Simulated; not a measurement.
# CrAgO2 (R-3m): from the first guess to the electronic structure

What volume does CrAgO2 (R-3m) take, and is it a metal or an insulator at this level? The pressure is brought towards zero step by step, and the electronic structure follows.

Computed with an electronic-structure code (DFT PBE, scalar-relativistic, plane waves, PAW, unless a step's input says otherwise).

Spin polarisation is switched off on purpose; where the compound carries moments, volume, stiffness and gap are then not the real material's.

**The experiment to reproduce.**

From “Magneto-elastic coupling and unconventional magnetic ordering in triangular multiferroic AgCrS2”, 2010, arxiv:1009.2616, for a bulk crystal of CrAgO2: lattice constant a 2.9843 ± 0.0004 Å.

How close the calculation comes is told below.

## 1. The structure to begin with

Symmetry: R-3m, No. 166, trigonal system. The conventional cell has a = 2.985 Å, b = 2.985 Å, c = 18.510 Å, α = 90.00°, β = 90.00°, γ = 120.00°. Cr (site symmetry -3m) has 6 O at 2.00 Å as nearest neighbours. Ag (site symmetry -3m) is surrounded by 2 O at 2.07 Å. O (site symmetry 3m) is surrounded by 3 Cr at 2.00 Å and 1 Ag at 2.07 Å.

As a file:

```cif
data_structure
_symmetry_space_group_name_H-M 'R-3m:H'
_symmetry_Int_Tables_number 166
_cell_length_a 2.9850
_cell_length_b 2.9850
_cell_length_c 18.5100
_cell_angle_alpha 90.000
_cell_angle_beta 90.000
_cell_angle_gamma 120.000
_cell_volume 142.83
loop_
_atom_site_label
_atom_site_type_symbol
_atom_site_symmetry_multiplicity
_atom_site_Wyckoff_symbol
_atom_site_fract_x
_atom_site_fract_y
_atom_site_fract_z
_atom_site_occupancy
Cr1 Cr 3 b 0.66667 0.33333 0.83333 1
Ag1 Ag 3 a 0.00000 0.00000 0.00000 1
O1 O 6 c 0.33333 0.66667 0.77857 1
```

## 2. Relaxing cell and atoms

Input file input.yaml:

```yaml
crystal:
  lattice:
    - [1.4925, 0.8616952768, 6.17]
    - [-1.4925, 0.8616952768, 6.17]
    - [0.0, -1.7233905535, 6.17]
  atoms:
    - { symbol: Cr, position: [0.5, 0.5, 0.5] }
    - { symbol: Ag, position: [0.0, 0.0, 0.0] }
    - { symbol: O, position: [0.1119, 0.1119, 0.1119] }
    - { symbol: O, position: [0.8881, 0.8881, 0.8881] }
basis:
  ecutwfc: 420
  ecutrho_ratio: 4
kpoints:
  mp_grid: { grid: [14, 14, 14] }
hamiltonian:
  xc: pbe
scf:
  occupations: { method: gaussian, width: 0.05 }
output:
  forces: true
  stress: true
  eigenvalues: true
relax:
  f_tol: 0.01
  max_steps: 60
  cell: { stress_tol: 0.04 }
```

On the command line:

```console
$ dft run input.yaml --threads 1 --pin off --max-ram 2560MiB --backend cpu --events-out ev --progress --plain --runs-dir out
```

Log:

```text
Warning: RAYON_NUM_THREADS=1 ignored (pool sized by the plan → 1); use --threads N
basis.fft_grid_basis auto: the FFT boxes are laid along the combinations [[1, 0, -1], [0, 1, -1], [0, 0, 1]] of the cell's own vectors, 2.985, 2.985 and 6.406 Å long. The dense box has 20×20×45 points. Along the cell's own vectors, as sized, it would have 45×45×45, 5.06 times as many. Of the 12 symmetry operations that the crystal satisfies within crystal.symmetry.tolerance (time reversal apart; of a slab, those that keep its plane) the dense box along the cell's own vectors carries 12, and the one as laid loses 8 of those. basis.fft_grid_basis: typed keeps the cell's own vectors: state it where this run's energies or levels are differenced outside the engine with another run's, or held beside a run that keeps those vectors.
Engine: dft, x86_64-unknown-linux-gnu
Pseudopotentials: kind: paw
Pseudopotential: Cr, paw, valence charge 14, recommended cutoff 420 eV (normal), Cr.paw
Pseudopotential: Ag, paw, valence charge 19, recommended cutoff 420 eV (normal), Ag.paw
Pseudopotential: O, paw, valence charge 6, recommended cutoff 420 eV (normal), O.paw
Functional definition: PBE
  parameter kappa = 0.804
  parameter beta = 0.06672455060314922
  exchange = pbe_x(kappa = kappa, mu = beta*pi^2/3)
  correlation = pbe_c(beta = beta)
Crystal: 4 atoms, lattice volume = 47.611 Å³
Basis set: ecut = 420 eV, 915 PW (Γ), FFT grids on a1−a3, a2−a3, a3, exchange–correlation on 40×40×90 points (8 copies of the dense FFT grid, shifted against one another)
Bands: 27, of which v1, the nominal top of the filled ones, is band 23 counted from 1 (22 counted from 0)
Symmetry: 12 space group operations
Space group: R-3m (ITA 166), of the structure as read, at distance tolerance 3.6e-5 Å
k-points: 288 of 2744
Non-local potential: Cr, projectors of the file, l = 0: 3, l = 1: 2, l = 2: 3, l = 3: 1
Non-local potential: Ag, projectors of the file, l = 0: 3, l = 1: 2, l = 2: 2, l = 3: 1
Non-local potential: O, projectors of the file, l = 0: 2, l = 1: 2, l = 2: 1
PAW form: soft (Blöchl's): semilocal exchange-correlation on the pseudo side does not see the compensation charge
PAW one-centre angular grid: Cr, 590 points (default); XC on 64 Gauss nodes
PAW one-centre angular grid: Ag, 590 points (default); XC on 64 Gauss nodes
PAW one-centre angular grid: O, 110 points (default); XC on 64 Gauss nodes
Initial density: superposition of atomic densities (neutral atoms: chi_scale 0, normalization atom), corrected by the library's trained network
Initial wavefunctions: pseudopotential atomic-orbital guess
Functional: x = pbe(κ = 0.804, μ = 0.2195149727645171), c = pbe(β = 0.06672455060314922)
SCF iter   1: F=—  HF=-12102.210117 eV  |F-HF|=—  |Δ(HF+E_count)|=         —  Δρ=6.44e-3  dr2=9.76e-3  ethr=1.77e-3  ⟨swp⟩=4.1  Hψ=26144  notcnv=0
preconditioner: auto → LDOS  [metal: Δε(μ)=0.005 eV  Ē_g=8.069 eV  σ=0.050 eV  W_gap=0.05  n_scr=16 (ndim 8)  ℏωp=29.0 eV  f_vac=0.014  D(μ)=3.72/eV (n_scr^D=42)  β→1.0]
SCF iter   2: F=—  HF=-12102.218397 eV  |F-HF|=—  |Δ(HF+E_count)|=   8.28e-3  Δρ=1.15e-2  dr2=2.47e-2  ethr=2.17e-5  ⟨swp⟩=2.0  Hψ=17533  notcnv=0
SCF iter   3: F=—  HF=-12102.210269 eV  |F-HF|=—  |Δ(HF+E_count)|=   8.13e-3  Δρ=1.28e-3  dr2=3.48e-4  ethr=2.17e-5  ⟨swp⟩=2.0  Hψ=14216  notcnv=0
SCF iter   4: F=—  HF=-12102.210181 eV  |F-HF|=—  |Δ(HF+E_count)|=   8.84e-5  Δρ=3.38e-4  dr2=6.32e-5  ethr=7.74e-7  ⟨swp⟩=1.5  Hψ=8317  notcnv=0
SCF iter   5: F=—  HF=-12102.209974 eV  |F-HF|=—  |Δ(HF+E_count)|=   2.07e-4  Δρ=1.04e-4  dr2=4.05e-6  ethr=1.40e-7  ⟨swp⟩=1.6  Hψ=7979  notcnv=0
SCF iter   6: F=—  HF=-12102.209974 eV  |F-HF|=—  |Δ(HF+E_count)|=   3.96e-7  Δρ=1.99e-5  dr2=1.31e-7  ethr=9.01e-9  ⟨swp⟩=2.2  Hψ=9996  notcnv=0
SCF iter   7: F=-12102.209974 eV  HF=-12102.209974 eV  |F-HF|=3.98e-8  |Δ(HF+E_count)|=   3.31e-8  Δρ=1.14e-5  dr2=4.46e-8  ethr=2.22e-10  ⟨swp⟩=5.1  Hψ=30226  notcnv=0
SCF 1 converged in 7 iterations: F = -12102.209974 eV  dr2 = 4.46e-8
relax step   1: F+E_penalty+E_count = -12102.20997383 eV  Δ(F+E_penalty+E_count) = +0.000e0 eV  max|allowed force component| = 3.764e-1 eV/Å  Δτ_max = 0.0000 Å  P = -2.925 GPa  Ω = 47.611 Å³  (7 SCF iters, dr2 threshold 1.00e-7 eV, accepted)
[... from here on, the SCF cycles and remarks between the steps are left out ...]
relax step   2: F+E_penalty+E_count = -12102.50354714 eV  Δ(F+E_penalty+E_count) = -2.936e-1 eV  max|allowed force component| = 6.712e-1 eV/Å  Δτ_max = 0.0442 Å  P = -1.239 GPa  Ω = 45.653 Å³  energy of the carried Pulay correction = +7.159e-3 eV  (7 SCF iters, dr2 threshold 4.00e-7 eV, accepted)
relax step   3: F+E_penalty+E_count = -12102.60657542 eV  Δ(F+E_penalty+E_count) = -1.030e-1 eV  max|allowed force component| = 3.893e-1 eV/Å  Δτ_max = 0.0176 Å  P = +0.067 GPa  Ω = 45.090 Å³  energy of the carried Pulay correction = +9.270e-3 eV  (8 SCF iters, dr2 threshold 4.00e-7 eV, accepted)
relax step   4: F+E_penalty+E_count = -12102.61870060 eV  Δ(F+E_penalty+E_count) = -1.213e-2 eV  max|allowed force component| = 4.941e-2 eV/Å  Δτ_max = 0.0367 Å  P = -0.593 GPa  Ω = 46.001 Å³  energy of the carried Pulay correction = +5.864e-3 eV  (7 SCF iters, dr2 threshold 4.00e-7 eV, accepted)
relax step   5: F+E_penalty+E_count = -12102.62057418 eV  Δ(F+E_penalty+E_count) = -1.874e-3 eV  max|allowed force component| = 6.524e-3 eV/Å  Δτ_max = 0.0089 Å  P = -0.026 GPa  Ω = 46.021 Å³  energy of the carried Pulay correction = +5.787e-3 eV  (6 SCF iters, dr2 threshold 4.00e-7 eV, accepted)
relax step   6: F+E_penalty+E_count = -12102.62100632 eV  Δ(F+E_penalty+E_count) = -4.321e-4 eV  max|allowed force component| = 2.065e-2 eV/Å  Δτ_max = 0.0022 Å  P = +0.288 GPa  Ω = 45.904 Å³  energy of the carried Pulay correction = +6.221e-3 eV  (5 SCF iters, dr2 threshold 8.10e-8 eV, rejected (line search))
relax step   7: F+E_penalty+E_count = -12102.62074332 eV  Δ(F+E_penalty+E_count) = -1.691e-4 eV  max|allowed force component| = 2.744e-3 eV/Å  Δτ_max = 0.0018 Å  P = -0.054 GPa  Ω = 45.993 Å³  energy of the carried Pulay correction = +5.894e-3 eV  (8 SCF iters, accepted)
relax step   8: F+E_penalty+E_count = -12102.62081546 eV  Δ(F+E_penalty+E_count) = -7.213e-5 eV  max|allowed force component| = 9.624e-6 eV/Å  Δτ_max = 0.0003 Å  P = -0.001 GPa  Ω = 45.974 Å³  energy of the carried Pulay correction = +5.962e-3 eV  (5 SCF iters, dr2 threshold 2.15e-8 eV, accepted)
relax step   9: F+E_penalty+E_count = -12102.63818071 eV  Δ(F+E_penalty+E_count) = -1.737e-2 eV  max|allowed force component| = 1.852e-3 eV/Å  Δτ_max = 0.0000 Å  P = +0.482 GPa  Ω = 45.974 Å³  stress off target by 1.79e0 GPa  SCF on the basis re-selected at this cell (its energy is not comparable with the rows above)  (9 SCF iters)
relax step  10: F+E_penalty+E_count = -12102.64175229 eV  Δ(F+E_penalty+E_count) = -3.572e-3 eV  max|allowed force component| = 2.267e-3 eV/Å  Δτ_max = 0.0149 Å  P = +0.240 GPa  Ω = 46.401 Å³  energy of the carried Pulay correction = -1.468e-3 eV  (6 SCF iters, dr2 threshold 4.00e-7 eV, accepted)
relax step  11: F+E_penalty+E_count = -12102.64169458 eV  Δ(F+E_penalty+E_count) = +5.771e-5 eV  max|allowed force component| = 4.950e-3 eV/Å  Δτ_max = 0.0068 Å  P = +0.071 GPa  Ω = 46.626 Å³  energy of the carried Pulay correction = -2.245e-3 eV  (5 SCF iters, dr2 threshold 4.00e-7 eV, accepted)
relax step  12: F+E_penalty+E_count = -12102.64128344 eV  Δ(F+E_penalty+E_count) = +4.111e-4 eV  max|allowed force component| = 1.885e-4 eV/Å  Δτ_max = 0.0053 Å  P = +0.009 GPa  Ω = 46.789 Å³  energy of the carried Pulay correction = -2.805e-3 eV  (6 SCF iters, dr2 threshold 7.50e-8 eV, accepted)
relax step  13: F+E_penalty+E_count = -12102.64519495 eV  Δ(F+E_penalty+E_count) = -3.912e-3 eV  max|allowed force component| = 1.651e-3 eV/Å  Δτ_max = 0.0000 Å  P = +0.150 GPa  Ω = 46.789 Å³  stress off target by 3.65e-1 GPa  SCF on the basis re-selected at this cell (its energy is not comparable with the rows above)  (7 SCF iters)
relax step  14: F+E_penalty+E_count = -12102.64475477 eV  Δ(F+E_penalty+E_count) = +4.402e-4 eV  max|allowed force component| = 3.791e-3 eV/Å  Δτ_max = 0.0113 Å  P = +0.107 GPa  Ω = 47.147 Å³  energy of the carried Pulay correction = -1.285e-3 eV  (6 SCF iters, dr2 threshold 3.33e-7 eV, accepted)
relax step  15: F+E_penalty+E_count = -12102.64330528 eV  Δ(F+E_penalty+E_count) = +1.449e-3 eV  max|allowed force component| = 2.448e-2 eV/Å  Δτ_max = 0.0251 Å  P = +0.266 GPa  Ω = 47.940 Å³  energy of the carried Pulay correction = -4.345e-3 eV  (7 SCF iters, dr2 threshold 1.33e-7 eV, accepted)
relax step  16: F+E_penalty+E_count = -12102.64097823 eV  Δ(F+E_penalty+E_count) = +2.327e-3 eV  max|allowed force component| = 3.021e-2 eV/Å  Δτ_max = 0.0076 Å  P = -0.490 GPa  Ω = 48.420 Å³  energy of the carried Pulay correction = -6.368e-3 eV  (6 SCF iters, dr2 threshold 2.46e-7 eV, rejected (line search))
relax step  17: F+E_penalty+E_count = -12102.64299121 eV  Δ(F+E_penalty+E_count) = +3.141e-4 eV  max|allowed force component| = 9.659e-3 eV/Å  Δτ_max = 0.0003 Å  P = -0.091 GPa  Ω = 48.030 Å³  energy of the carried Pulay correction = -4.716e-3 eV  (9 SCF iters, accepted)
relax step  18: F+E_penalty+E_count = -12102.64286911 eV  Δ(F+E_penalty+E_count) = +1.221e-4 eV  max|allowed force component| = 7.723e-4 eV/Å  Δτ_max = 0.0018 Å  P = +0.008 GPa  Ω = 48.064 Å³  energy of the carried Pulay correction = -4.857e-3 eV  (5 SCF iters, dr2 threshold 3.02e-8 eV, accepted)
relax step  19: F+E_penalty+E_count = -12102.64943103 eV  Δ(F+E_penalty+E_count) = -6.562e-3 eV  max|allowed force component| = 9.583e-4 eV/Å  Δτ_max = 0.0000 Å  P = +0.119 GPa  Ω = 48.064 Å³  stress off target by 3.75e-1 GPa  SCF on the basis re-selected at this cell (its energy is not comparable with the rows above)  (7 SCF iters)
relax step  20: F+E_penalty+E_count = -12102.64893890 eV  Δ(F+E_penalty+E_count) = +4.921e-4 eV  max|allowed force component| = 2.289e-3 eV/Å  Δτ_max = 0.0085 Å  P = +0.076 GPa  Ω = 48.394 Å³  energy of the carried Pulay correction = -1.177e-3 eV  (5 SCF iters, dr2 threshold 3.52e-7 eV, accepted)
relax step  21: F+E_penalty+E_count = -12102.64802545 eV  Δ(F+E_penalty+E_count) = +9.134e-4 eV  max|allowed force component| = 2.272e-3 eV/Å  Δτ_max = 0.0070 Å  P = +0.021 GPa  Ω = 48.673 Å³  energy of the carried Pulay correction = -2.230e-3 eV  (6 SCF iters, dr2 threshold 5.94e-8 eV, accepted)
relax step  22: F+E_penalty+E_count = -12102.65049853 eV  Δ(F+E_penalty+E_count) = -2.473e-3 eV  max|allowed force component| = 1.648e-3 eV/Å  Δτ_max = 0.0000 Å  P = +0.037 GPa  Ω = 48.673 Å³  stress off target by 1.08e-1 GPa  SCF on the basis re-selected at this cell (its energy is not comparable with the rows above)  (7 SCF iters)
relax step  23: F+E_penalty+E_count = -12102.65007985 eV  Δ(F+E_penalty+E_count) = +4.187e-4 eV  max|allowed force component| = 9.626e-4 eV/Å  Δτ_max = 0.0032 Å  P = +0.011 GPa  Ω = 48.807 Å³  energy of the carried Pulay correction = -4.686e-4 eV  (6 SCF iters, dr2 threshold 2.94e-8 eV, accepted)
relax step  24: F+E_penalty+E_count = -12102.65057310 eV  Δ(F+E_penalty+E_count) = -4.933e-4 eV  max|allowed force component| = 8.516e-4 eV/Å  Δτ_max = 0.0000 Å  P = +0.014 GPa  Ω = 48.807 Å³  stress off target by 3.86e-2 GPa  SCF on the basis re-selected at this cell (its energy is not comparable with the rows above)  (6 SCF iters)
basis re-selected at this cell: Δ(F+E_penalty+E_count) = -4.933e-4 eV, ΔP = +0.003 GPa vs the last step (what re-selecting the basis moved, of the pressure what is left beyond the Pulay correction that the steps carried, after the strain that the cell walked since its last selection, with what the two solves' SCF thresholds leave and, on support functions, any second-order correction that the steps lacked; it is no measure of the basis error at this ecutwfc). This SCF's stress stands 3.86e-2 GPa from its target on what of the cell is left free (relax.cell.stress_tol is 4.00e-2 GPa) and its largest allowed force component is 8.52e-4 eV/Å (relax.f_tol is 1.00e-2 eV/Å): within both
SCF converged after 6 iterations
Free energy (F): -12102.650573 eV
Harris-Foulkes:  -12102.650573 eV  (|F-HF|=3.64e-12)
Internal energy: -12102.647251 eV  (E = F + TS)
E sigma→0 (E₀):  -12102.648912 eV
Entropy (-TS):   -0.003322 eV (-0.831 meV/atom)
Fermi energy:    12.137994 eV
--- Per-component energies (eV) ---
  E_band       = -547.353328
  E_kinetic    = 1217.421001
  E_local      = -4957.727531  (includes V_loc(G=0)·N_el)
  E_nonlocal   = 253.754127
  E_hartree    = 2128.596004
  E_xc         = -470.637505
  E_vxc        = -599.419902  (∫ρ·V_xc dr)
  E_paw        = -5410.910016  (= ΣΔE_a)
  E_vpaw       = -718.578696  (= ΣTr[D̂ρ^β])
  E_aug_tail   = 0.005733  (compensation charges beyond the density's cutoff)
  E_ewald      = -4863.149063
  E_smearing   = -0.003322  (= −TS)
  E_closure    = 0.000000  (closes the sum)
  Σ components = -12102.650573   (vs F -12102.650573, Δ=0.00e0)
--- Forces (eV/Å), atoms counted from 1 ---
  atom   1  Cr     0.00000000    -0.00000000     0.00000000
  atom   2  Ag     0.00000000    -0.00000000     0.00000000
  atom   3  O      0.00000000    -0.00000000    -0.00085158
  atom   4  O     -0.00000000     0.00000000     0.00085158
  max |Σ_I F_I| component: 2.17e-19 eV/Å
--- Stress (GPa, compression-positive) ---
        0.001690       0.000000      -0.000000
        0.000000       0.001690       0.000000
       -0.000000       0.000000       0.038581
  P = ⅓ Tr σ = 0.0140 GPa (0.140 kbar)
--- Band table (eV; the first three rows and the last of 288) ---
  k-point 0: bands = ["-79.0429", "-60.6568", "-42.5002", "-42.5002", "-42.3934", "-31.9337", "-31.9337", "-31.8074", "-8.0781", "-6.5729", "4.8261", "6.3526", "6.7011", "6.7011", "8.1083", "8.1083", "8.3311", "9.5671", "9.5671", "9.9187", "9.9187", "10.1012", "11.4670", "11.4670", "13.1084", "15.1421", "15.1421"]
[... 3 lines left out ...]
--- Relaxed structure (19 steps of the walk, 17 accepted, 5 SCFs on fresh bases) ---
  F+E_penalty+E_count = -12102.65057310 eV   max|allowed force component| = 8.516e-4 eV/Å   (the final SCF, on the basis selected at the relaxed cell)
  cell:  # Å, volume = 48.8072 Å³
    - [1.3855653878367213, 0.7999565496671841, 7.3390390959509215]
    - [-1.3855653878367213, 0.7999565496671841, 7.3390390959509215]
    - [-5.476320718382744e-33, -1.5999130992748947, 7.3390390959574034]
  atoms:
    - { symbol: Cr, position: [0.4999999999999999, 0.4999999999999999, 0.4999999999999999] }
    - { symbol: Ag, position: [2.0866938084356828e-19, 2.0866938084356862e-19, 2.0866938085412791e-19] }
    - { symbol: O, position: [0.11732917871153616, 0.11732917871153616, 0.11732917871153618] }
    - { symbol: O, position: [0.8826708212884637, 0.8826708212884637, 0.8826708212884639] }
```

Wall time 3.6 min (1 thread of Intel Xeon 6975P-C (Granite Rapids), shared host); peak memory 0.62 GiB.

Relaxation path:

```tsv
step	energy from step 1 (meV/atom)	largest force component (eV/Å)	pressure (GPa)	volume (Å³/atom)
1	0.0	0.376	-2.92	11.903
2	-73.4	0.671	-1.24	11.413
3	-99.2	0.389	0.07	11.273
4	-102.2	0.049	-0.59	11.500
5	-102.7	0.007	-0.03	11.505
6	-102.8	0.021	0.29	11.476
7	-102.7	0.003	-0.05	11.498
8	-102.7	0.000	0.00	11.494
9	-107.1	0.002	0.48	11.494
10	-107.9	0.002	0.24	11.600
11	-107.9	0.005	0.07	11.657
12	-107.8	0.000	0.01	11.697
13	-108.8	0.002	0.15	11.697
14	-108.7	0.004	0.11	11.787
15	-108.3	0.024	0.27	11.985
16	-107.8	0.030	-0.49	12.105
17	-108.3	0.010	-0.09	12.007
18	-108.2	0.001	0.01	12.016
19	-109.9	0.001	0.12	12.016
20	-109.7	0.002	0.08	12.099
21	-109.5	0.002	0.02	12.168
22	-110.1	0.002	0.04	12.168
23	-110.0	0.001	0.01	12.202
24	-110.1	0.001	0.01	12.202
```

Step 1 is the start. Steps 6, 16 were tried and not accepted. Steps 9, 13, 19, 22 repeat a cell on a basis chosen anew, so the energy can jump there without a move. Step 24 repeats the geometry before it on a plane-wave basis chosen anew for the final cell, which shifts the energy by -0.1 meV/atom. The run keeps the 12 symmetry operations that it found, so it can't reach a distortion that breaks them.

Result: volume 12.202 Å³/atom, pressure 0.01 GPa, no gap.

## 3. The cell, before and after

The cell before and after:

| cell as typed | before | after | change |
| --- | --- | --- | --- |
| a (Å) | 6.406 | 7.511 | +17.3 % |
| b (Å) | 6.406 | 7.511 | +17.3 % |
| c (Å) | 6.406 | 7.511 | +17.3 % |
| α (°) | 26.94 | 21.26 | -5.69° |
| β (°) | 26.94 | 21.26 | -5.69° |
| γ (°) | 26.94 | 21.26 | -5.69° |
| volume (Å³/atom) | 11.903 | 12.202 | +2.5 % |
| shortest distance (Å) | 1.999 | 1.934 | -3.3 % |
| space group | R-3m | R-3m | same |

(Part 1 of 2 ends here.)
